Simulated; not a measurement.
**WSe2: Mg on a W site**

Aim: put Mg on a W site into a supercell of WSe2 (P-3m1 host), relax it, and see where its spin, its levels and any extra charge sit.

Computed with an electronic-structure code (DFT PBE, scalar-relativistic, plane waves, PAW, unless a step's input says otherwise).

### Step 1. Starting point

It takes space group P-3m1 (No. 164, trigonal). The conventional cell has a = 3.318 Å, b = 3.318 Å, c = 24.069 Å, α = 90.00°, β = 90.00°, γ = 120.00°. W (site symmetry 3m) is surrounded by 6 Se at 2.54 Å. Around Se (site symmetry 3m) lie 3 W at 2.54 Å.

Coordinates:

```
W Se
1.0
     9.95356    0.00000    0.00000
    -4.97678    8.62004    0.00000
     0.00000    0.00000   24.06852
W Se
18 36
Direct
  0.22222 0.11111 0.14154
  0.22222 0.44444 0.14154
  0.22222 0.77778 0.14154
  0.55556 0.11111 0.14154
  0.55556 0.44444 0.14154
  0.55556 0.77778 0.14154
  0.88889 0.11111 0.14154
  0.88889 0.44444 0.14154
  0.88889 0.77778 0.14154
  0.11111 0.22222 0.85846
  0.11111 0.55556 0.85846
  0.11111 0.88889 0.85846
  0.44444 0.22222 0.85846
  0.44444 0.55556 0.85846
  0.44444 0.88889 0.85846
  0.77778 0.22222 0.85846
  0.77778 0.55556 0.85846
  0.77778 0.88889 0.85846
  0.11111 0.22222 0.21059
  0.11111 0.55556 0.21059
  0.11111 0.88889 0.21059
  0.44444 0.22222 0.21059
  0.44444 0.55556 0.21059
  0.44444 0.88889 0.21059
  0.77778 0.22222 0.21059
  0.77778 0.55556 0.21059
  0.77778 0.88889 0.21059
  0.22222 0.11111 0.92756
  0.22222 0.44444 0.92756
  0.22222 0.77778 0.92756
  0.55556 0.11111 0.92756
  0.55556 0.44444 0.92756
  0.55556 0.77778 0.92756
  0.88889 0.11111 0.92756
  0.88889 0.44444 0.92756
  0.88889 0.77778 0.92756
  0.11111 0.22222 0.07244
  0.11111 0.55556 0.07244
  0.11111 0.88889 0.07244
  0.44444 0.22222 0.07244
  0.44444 0.55556 0.07244
  0.44444 0.88889 0.07244
  0.77778 0.22222 0.07244
  0.77778 0.55556 0.07244
  0.77778 0.88889 0.07244
  0.22222 0.11111 0.78941
  0.22222 0.44444 0.78941
  0.22222 0.77778 0.78941
  0.55556 0.11111 0.78941
  0.55556 0.44444 0.78941
  0.55556 0.77778 0.78941
  0.88889 0.11111 0.78941
  0.88889 0.44444 0.78941
  0.88889 0.77778 0.78941
```

The runs take a perfect supercell of 54 atoms; the defect goes to fractional position (0.222, 0.111, 0.141).

### Step 2. The perfect supercell

Contents of input.yaml:

```yaml
crystal:
  lattice:
    - [9.95356, 0.0, 0.0]
    - [-4.97678, 8.620036, 0.0]
    - [0.0, 0.0, 24.068519]
  atoms:
    - { symbol: W, position: [0.222222, 0.111111, 0.141538] }
    - { symbol: W, position: [0.222222, 0.444444, 0.141538] }
    - { symbol: W, position: [0.222222, 0.777778, 0.141538] }
    - { symbol: W, position: [0.555556, 0.111111, 0.141538] }
    - { symbol: W, position: [0.555556, 0.444444, 0.141538] }
    - { symbol: W, position: [0.555556, 0.777778, 0.141538] }
    - { symbol: W, position: [0.888889, 0.111111, 0.141538] }
    - { symbol: W, position: [0.888889, 0.444444, 0.141538] }
    - { symbol: W, position: [0.888889, 0.777778, 0.141538] }
    - { symbol: W, position: [0.111111, 0.222222, 0.858462] }
    - { symbol: W, position: [0.111111, 0.555556, 0.858462] }
    - { symbol: W, position: [0.111111, 0.888889, 0.858462] }
    - { symbol: W, position: [0.444444, 0.222222, 0.858462] }
    - { symbol: W, position: [0.444444, 0.555556, 0.858462] }
    - { symbol: W, position: [0.444444, 0.888889, 0.858462] }
    - { symbol: W, position: [0.777778, 0.222222, 0.858462] }
    - { symbol: W, position: [0.777778, 0.555556, 0.858462] }
    - { symbol: W, position: [0.777778, 0.888889, 0.858462] }
    - { symbol: Se, position: [0.111111, 0.222222, 0.210594] }
    - { symbol: Se, position: [0.111111, 0.555556, 0.210594] }
    - { symbol: Se, position: [0.111111, 0.888889, 0.210594] }
    - { symbol: Se, position: [0.444444, 0.222222, 0.210594] }
    - { symbol: Se, position: [0.444444, 0.555556, 0.210594] }
    - { symbol: Se, position: [0.444444, 0.888889, 0.210594] }
    - { symbol: Se, position: [0.777778, 0.222222, 0.210594] }
    - { symbol: Se, position: [0.777778, 0.555556, 0.210594] }
    - { symbol: Se, position: [0.777778, 0.888889, 0.210594] }
    - { symbol: Se, position: [0.222222, 0.111111, 0.927562] }
    - { symbol: Se, position: [0.222222, 0.444444, 0.927562] }
    - { symbol: Se, position: [0.222222, 0.777778, 0.927562] }
    - { symbol: Se, position: [0.555556, 0.111111, 0.927562] }
    - { symbol: Se, position: [0.555556, 0.444444, 0.927562] }
    - { symbol: Se, position: [0.555556, 0.777778, 0.927562] }
    - { symbol: Se, position: [0.888889, 0.111111, 0.927562] }
    - { symbol: Se, position: [0.888889, 0.444444, 0.927562] }
    - { symbol: Se, position: [0.888889, 0.777778, 0.927562] }
    - { symbol: Se, position: [0.111111, 0.222222, 0.072438] }
    - { symbol: Se, position: [0.111111, 0.555556, 0.072438] }
    - { symbol: Se, position: [0.111111, 0.888889, 0.072438] }
    - { symbol: Se, position: [0.444444, 0.222222, 0.072438] }
    - { symbol: Se, position: [0.444444, 0.555556, 0.072438] }
    - { symbol: Se, position: [0.444444, 0.888889, 0.072438] }
    - { symbol: Se, position: [0.777778, 0.222222, 0.072438] }
    - { symbol: Se, position: [0.777778, 0.555556, 0.072438] }
    - { symbol: Se, position: [0.777778, 0.888889, 0.072438] }
    - { symbol: Se, position: [0.222222, 0.111111, 0.789406] }
    - { symbol: Se, position: [0.222222, 0.444444, 0.789406] }
    - { symbol: Se, position: [0.222222, 0.777778, 0.789406] }
    - { symbol: Se, position: [0.555556, 0.111111, 0.789406] }
    - { symbol: Se, position: [0.555556, 0.444444, 0.789406] }
    - { symbol: Se, position: [0.555556, 0.777778, 0.789406] }
    - { symbol: Se, position: [0.888889, 0.111111, 0.789406] }
    - { symbol: Se, position: [0.888889, 0.444444, 0.789406] }
    - { symbol: Se, position: [0.888889, 0.777778, 0.789406] }
basis:
  ecutwfc: 420
  fft_grid_basis: typed
kpoints:
  mp_grid: { grid: [3, 3, 1] }
hamiltonian:
  xc: pbe
  pseudopotentials: { kind: paw }
scf:
  occupations: { method: gaussian, width: 0.05 }
output:
  forces: true
  stress: false
  eigenvalues: true
  bader: false
  write_density: true
  volumetric_format: npy
```

Command:

```console
$ dft run input.yaml --threads 8 --pin off --max-ram 16384MiB --backend cpu --events-out ev --progress --plain --runs-dir out
```

Log (excerpt; [...] marks lines left out):

```text
Warning: the atoms were moved onto the symmetric positions of the space group found under crystal.symmetry.tolerance 1.0e-5 (fractional; no operation is sought that the atoms, as they stand in a round, miss by more than twice it, and no atom is moved by as much as it), and the run uses [...]
Warning: RAYON_NUM_THREADS=8 ignored (pool sized by the plan → 8); use --threads N
[...]
Pseudopotentials: kind: paw
Pseudopotential: W, paw, valence charge 14, recommended cutoff 420 eV (normal), W.paw
Pseudopotential: Se, paw, valence charge 16, recommended cutoff 420 eV (normal), Se.paw
Functional definition: PBE
[...]
Crystal: 54 atoms, lattice volume = 2065.080 Å³
Basis set: ecut = 420 eV, 40437 PW (Γ), exchange–correlation on 144×144×324 points (8 copies of the dense FFT grid, shifted against one another)
[...]
k-points: 3 of 9
[...]
SCF iter   1: F=—  HF=-383843.645573 eV  |F-HF|=—  |Δ(HF+E_count)|=         —  Δρ=3.46e-3  dr2=4.60e-1  ethr=1.77e-3  ⟨swp⟩=7.3  Hψ=5778  notcnv=0  defer=13
[...]
SCF iter   9: F=-383843.715898 eV  HF=-383843.715898 eV  |F-HF|=2.47e-8  |Δ(HF+E_count)|=   2.55e-7  Δρ=6.22e-7  dr2=1.33e-8  ethr=1.21e-11  ⟨swp⟩=11.3  Hψ=6186  notcnv=0
[...]
SCF converged after 9 iterations
Free energy (F): -383843.715898 eV
[...]
E sigma→0 (E₀):  -383843.715898 eV
Fermi energy:    5.079667 eV
[...]
--- Forces (eV/Å), atoms counted from 1 ---
  atom   1  W      0.00000000     0.00000000     0.00540560
  atom   2  W     -0.00000000     0.00000000     0.00540560
  atom   3  W     -0.00000000     0.00000000     0.00540560
  atom   4  W      0.00000000     0.00000000     0.00540560
  atom   5  W     -0.00000000     0.00000000     0.00540560
  atom   6  W      0.00000000     0.00000000     0.00540560
  atom   7  W      0.00000000     0.00000000     0.00540560
  atom   8  W      0.00000000     0.00000000     0.00540560
[...]
--- Band table (eV) ---
[...]
```

Run time: 37 s. Hardware: 8 threads of Intel Xeon Platinum 8375C at 2.90GHz (Ice Lake), shared host; peak memory 12 GiB.

### Step 3. Relaxing the defect cell

Atoms within 3.2 Å of the site are nudged at random by about 0.03 Å, and the nearest get small starting moments, so that symmetry and spin can break.

Edit input.yaml of step 2 so:

```diff
@@ -6,3 +6,3 @@
   atoms:
-    - { symbol: W, position: [0.222222, 0.111111, 0.141538] }
+    - { symbol: Mg, position: [0.2175641773, 0.1031690748, 0.1420548463], spin: 0.5 }
     - { symbol: W, position: [0.222222, 0.444444, 0.141538] }
@@ -24,6 +24,6 @@
     - { symbol: W, position: [0.777778, 0.888889, 0.858462] }
-    - { symbol: Se, position: [0.111111, 0.222222, 0.210594] }
+    - { symbol: Se, position: [0.1127861124, 0.2233329664, 0.2094633652], spin: 0.5 }
     - { symbol: Se, position: [0.111111, 0.555556, 0.210594] }
-    - { symbol: Se, position: [0.111111, 0.888889, 0.210594] }
-    - { symbol: Se, position: [0.444444, 0.222222, 0.210594] }
+    - { symbol: Se, position: [0.1158678353, 0.8937187088, 0.2121911188], spin: 0.5 }
+    - { symbol: Se, position: [0.4446440149, 0.2218353666, 0.2106648771], spin: 0.5 }
     - { symbol: Se, position: [0.444444, 0.555556, 0.210594] }
@@ -42,6 +42,6 @@
     - { symbol: Se, position: [0.888889, 0.777778, 0.927562] }
-    - { symbol: Se, position: [0.111111, 0.222222, 0.072438] }
+    - { symbol: Se, position: [0.113436486, 0.2281548912, 0.0722408028], spin: 0.5 }
     - { symbol: Se, position: [0.111111, 0.555556, 0.072438] }
-    - { symbol: Se, position: [0.111111, 0.888889, 0.072438] }
-    - { symbol: Se, position: [0.444444, 0.222222, 0.072438] }
+    - { symbol: Se, position: [0.1125951405, 0.8915654873, 0.0737169012], spin: 0.5 }
+    - { symbol: Se, position: [0.4420730521, 0.213173882, 0.071224297], spin: 0.5 }
     - { symbol: Se, position: [0.444444, 0.555556, 0.072438] }
@@ -60,2 +60,4 @@
     - { symbol: Se, position: [0.888889, 0.777778, 0.789406] }
+magnetization:
+  spin_polarized: true
 basis:
@@ -73,5 +75,10 @@
   stress: false
-  eigenvalues: true
+  eigenvalues: false
   bader: false
-  write_density: true
+  write_density: false
   volumetric_format: npy
+  populations: true
+relax:
+  adjacent_minimum: "off"
+  max_steps: 30
+  f_tol: 0.05
```

Command:

```console
$ dft run input.yaml --threads 8 --pin off --max-ram 16384MiB --backend cpu --events-out ev --progress --plain --runs-dir out
```

Log:

```text
settings of this run that can trade accuracy for cost: output.eigenvalues: false. Do not mix this run's numbers with those of runs without the same settings; the input reference describes each key
Warning: RAYON_NUM_THREADS=8 ignored (pool sized by the plan → 8); use --threads N
Engine: dft, x86_64-unknown-linux-gnu
Pseudopotentials: kind: paw
Pseudopotential: Mg, paw, valence charge 10, recommended cutoff 420 eV (normal), Mg.paw
Pseudopotential: W, paw, valence charge 14, recommended cutoff 420 eV (normal), W.paw
Pseudopotential: Se, paw, valence charge 16, recommended cutoff 420 eV (normal), Se.paw
Functional definition: PBE
  parameter kappa = 0.804
  parameter beta = 0.06672455060314922
  exchange = pbe_x(kappa = kappa, mu = beta*pi^2/3)
  correlation = pbe_c(beta = beta)
Crystal: 54 atoms, lattice volume = 2065.080 Å³
Basis set: ecut = 420 eV, 40437 PW (Γ), exchange–correlation on 144×144×324 points (8 copies of the dense FFT grid, shifted against one another)
Bands: 497, of which v1, the nominal top of the filled ones, is band 412 counted from 1 (411 counted from 0)
Symmetry: 1 space group operations
Space group: P1 (ITA 1), of the structure as read, at distance tolerance 1.3e-4 Å
Magnetic group: BNS 1.1 (UNI 1), of the structure as read, at distance tolerance 1.3e-4 Å
k-points: 5 of 9 (time reversal used)
Non-local potential: Mg, projectors of the file, l = 0: 3, l = 1: 2, l = 2: 1
Non-local potential: W, projectors of the file, l = 0: 3, l = 1: 2, l = 2: 2, l = 3: 1
Non-local potential: Se, projectors of the file, l = 0: 2, l = 1: 2, l = 2: 3, l = 3: 1
PAW form: soft (Blöchl's): semilocal exchange-correlation on the pseudo side does not see the compensation charge
PAW one-centre angular grid: Mg, 110 points (default); XC on 64 Gauss nodes
PAW one-centre angular grid: W, 590 points (default); XC on 64 Gauss nodes
PAW one-centre angular grid: Se, 590 points (default); XC on 64 Gauss nodes
Starting moments: Σ|m| = 3.5 μB on 7 of 54 sites
Initial wavefunctions: pseudopotential atomic-orbital guess
Functional: x = pbe(κ = 0.804, μ = 0.2195149727645171), c = pbe(β = 0.06672455060314922)
iter 1 solved again at ethr=2.18e-3 eV; its pass at ethr=3.10e-3 eV (dr2=1.80e1 eV) is discarded
SCF iter   1: F=—  HF=-375380.613544 eV  |F-HF|=—  |Δ(HF+E_count)|=         —  Δρ=1.33e-2 (↑1.33e-2 ↓1.31e-2)  dr2=1.82e1  dr2_m=5.84e-1  M=1.780 μB ∫|m|=1.970 μB  β_m=0.30  ethr=2.18e-3  ⟨swp⟩=1.1  Hψ=27590  notcnv=0
Mixer restart at iter 1: flushing history
preconditioner: auto → LDOS  [metal: Δε(μ)=0.011 eV  Ē_g=8.865 eV  σ=0.050 eV  W_gap=0.13  n_scr=472 (ndim 8)  ℏωp=14.6 eV  f_vac=0.448  D(μ)=20.04/eV (n_scr^D=82)]
spin=Collinear: LDOS preconditioning applied to the charge; magnetization (m = ρ↑ − ρ↓) channel mixes plain (no charge-response kernel on spin).
SCF iter   2: F=—  HF=-375378.676896 eV  |F-HF|=—  |Δ(HF+E_count)|=    1.94e0  Δρ=8.95e-3 (↑8.95e-3 ↓8.86e-3)  dr2=5.14e0  dr2_m=3.11e-1  M=1.772 μB ∫|m|=1.920 μB  β_m=0.44  ethr=2.18e-3  ⟨swp⟩=2.3  Hψ=12213  notcnv=0  defer=63
SCF iter   3: F=—  HF=-375380.122144 eV  |F-HF|=—  |Δ(HF+E_count)|=    1.45e0  Δρ=5.10e-3 (↑5.10e-3 ↓5.07e-3)  dr2=6.65e0  dr2_m=7.60e-2  M=1.733 μB ∫|m|=1.845 μB  β_m=0.36  ethr=6.24e-4  ⟨swp⟩=3.0  Hψ=7328  notcnv=0  defer=755
SCF iter   4: F=—  HF=-375379.514186 eV  |F-HF|=—  |Δ(HF+E_count)|=   6.08e-1  Δρ=2.91e-3 (↑2.91e-3 ↓2.88e-3)  dr2=9.98e-1  dr2_m=4.85e-2  M=1.728 μB ∫|m|=1.832 μB  β_m=0.38  ethr=6.24e-4  ⟨swp⟩=2.3  Hψ=6506  notcnv=0  defer=771
SCF iter   5: F=—  HF=-375379.589832 eV  |F-HF|=—  |Δ(HF+E_count)|=   7.56e-2  Δρ=1.60e-3 (↑1.60e-3 ↓1.56e-3)  dr2=2.88e-1  dr2_m=1.61e-2  M=1.750 μB ∫|m|=1.843 μB  β_m=0.34  ethr=1.21e-4  ⟨swp⟩=2.0  Hψ=6107  notcnv=0  defer=771
SCF iter   6: F=—  HF=-375379.608128 eV  |F-HF|=—  |Δ(HF+E_count)|=         —  Δρ=8.91e-4 (↑8.91e-4 ↓8.30e-4)  dr2=1.89e-2  dr2_m=7.97e-3  M=1.748 μB ∫|m|=1.831 μB  β_m=0.34  ethr=3.49e-5  ⟨swp⟩=2.0  Hψ=6243  notcnv=0  defer=771
[... 128 lines left out ...]
    - { symbol: Se, position: [0.2222712510669282, 0.11111371752993457, 0.9156051875151222] }
    - { symbol: Se, position: [0.22230781483506126, 0.44445228570010065, 0.9155472779091356] }
    - { symbol: Se, position: [0.22230851397296728, 0.7778113574119311, 0.9155485709334257] }
    - { symbol: Se, position: [0.5555685216491699, 0.111075375399321, 0.9155471751616369] }
    - { symbol: Se, position: [0.5555671761076988, 0.4444510998765465, 0.9155481669053236] }
    - { symbol: Se, position: [0.5555985674319528, 0.7777809579490935, 0.9155032558916055] }
    - { symbol: Se, position: [0.8889258281410195, 0.11107514658003237, 0.9155471144787567] }
    - { symbol: Se, position: [0.8889316538386309, 0.44444268548093874, 0.9155046216265027] }
    - { symbol: Se, position: [0.8889253943089617, 0.7778098106039343, 0.9155478739319287] }
    - { symbol: Se, position: [0.10468333426999307, 0.22852900092546283, 0.08434318624985924] }
    - { symbol: Se, position: [0.10762401772748553, 0.5534654944771376, 0.08177988108363865] }
    - { symbol: Se, position: [0.10452354548785348, 0.8754236227627626, 0.08422015729678708] }
    - { symbol: Se, position: [0.4576465071439915, 0.22866834170178685, 0.08428995203210037] }
    - { symbol: Se, position: [0.4427510042888622, 0.5519555663784836, 0.08550728858083913] }
    - { symbol: Se, position: [0.4427180551490444, 0.8906116669911991, 0.08551055739677145] }
    - { symbol: Se, position: [0.7796448384729485, 0.22563212090076987, 0.08179331659449128] }
    - { symbol: Se, position: [0.7796021479225829, 0.5535976724448917, 0.08174142675455684] }
    - { symbol: Se, position: [0.7814092505351974, 0.8905809445548475, 0.08550926740862855] }
    - { symbol: Se, position: [0.22226952455190943, 0.11111263209391642, 0.7760200874677795] }
    - { symbol: Se, position: [0.22225149192463878, 0.44440087058946753, 0.7759981021945613] }
    - { symbol: Se, position: [0.22224976751967013, 0.7778074273985863, 0.7759976744968458] }
    - { symbol: Se, position: [0.5555715212238039, 0.11113171272064079, 0.7759958864562914] }
    - { symbol: Se, position: [0.5555724745328152, 0.4444006301472197, 0.7759970180636862] }
    - { symbol: Se, position: [0.5555994489675327, 0.7777789040017135, 0.7759801474593193] }
    - { symbol: Se, position: [0.8889792628299816, 0.11113058428492147, 0.7759979188449102] }
    - { symbol: Se, position: [0.888932759480272, 0.4444465037870295, 0.776020853216932] }
    - { symbol: Se, position: [0.8889785134368586, 0.7778058372251556, 0.7759987093215817] }
--- Löwdin populations: 54 sites ---
  site symbol       q [e]    m [muB]
     0     Mg      8.5751    -0.0000
     1      W     13.5481    -0.0000
     2      W     13.5466     0.0000
     3      W     13.5469     0.0000
     4      W     13.5479    -0.0000
     5      W     13.5904    -0.0000
     6      W     13.5474    -0.0000
     7      W     13.6245    -0.0000
     8      W     13.5470    -0.0000
     9      W     13.5965    -0.0000
    10      W     13.5971     0.0000
    11      W     13.5965    -0.0000
    12      W     13.5965    -0.0000
    13      W     13.5969    -0.0000
    14      W     13.5969     0.0000
    15      W     13.5971     0.0000
    16      W     13.5971     0.0000
    17      W     13.5969     0.0000
    18     Se     16.3506     0.0000
    19     Se     16.0529     0.0000
    20     Se     16.3496     0.0000
    21     Se     16.3505     0.0000
    22     Se     16.0913     0.0000
    23     Se     16.0922    -0.0000
    24     Se     16.0527     0.0000
    25     Se     16.0531     0.0000
    26     Se     16.0917     0.0000
    27     Se     16.0928    -0.0000
    28     Se     16.0978    -0.0000
    29     Se     16.0978    -0.0000
    30     Se     16.0978    -0.0000
    31     Se     16.0978    -0.0000
    32     Se     16.1034    -0.0000
    33     Se     16.0978    -0.0000
    34     Se     16.1011    -0.0000
    35     Se     16.0978    -0.0000
    36     Se     16.3513    -0.0000
    37     Se     16.0548    -0.0000
    38     Se     16.3502    -0.0000
    39     Se     16.3511    -0.0000
    40     Se     16.0921     0.0000
    41     Se     16.0930    -0.0000
    42     Se     16.0546    -0.0000
    43     Se     16.0548    -0.0000
    44     Se     16.0925    -0.0000
    45     Se     16.0970     0.0000
    46     Se     16.0971     0.0000
    47     Se     16.0971     0.0000
    48     Se     16.0971     0.0000
    49     Se     16.0971     0.0000
    50     Se     16.0974     0.0000
    51     Se     16.0971     0.0000
    52     Se     16.0975     0.0000
    53     Se     16.0971     0.0000
  spilling = 0.004632 (of n_electrons = 824.000000)
settings of this run that can trade accuracy for cost: output.eigenvalues: false. Do not mix this run's numbers with those of runs without the same settings; the input reference describes each key
```

Wall time 24 min (8 threads of Intel Xeon Platinum 8375C at 2.90GHz (Ice Lake), shared host); peak memory 12 GiB.

| step | energy from step 1 (eV) | largest force component (eV/Å) |
| --- | --- | --- |
| 1 | 0.000 | 1.253 |
| 2 | -0.545 | 0.483 |
| 3 | -0.699 | 0.347 |
| 4 | -0.742 | 0.125 |
| 5 | -0.751 | 0.009 |
| 6 | -0.759 | 0.048 |
| 7 | -0.763 | 0.025 |

(Continued in part 2 of 4.)
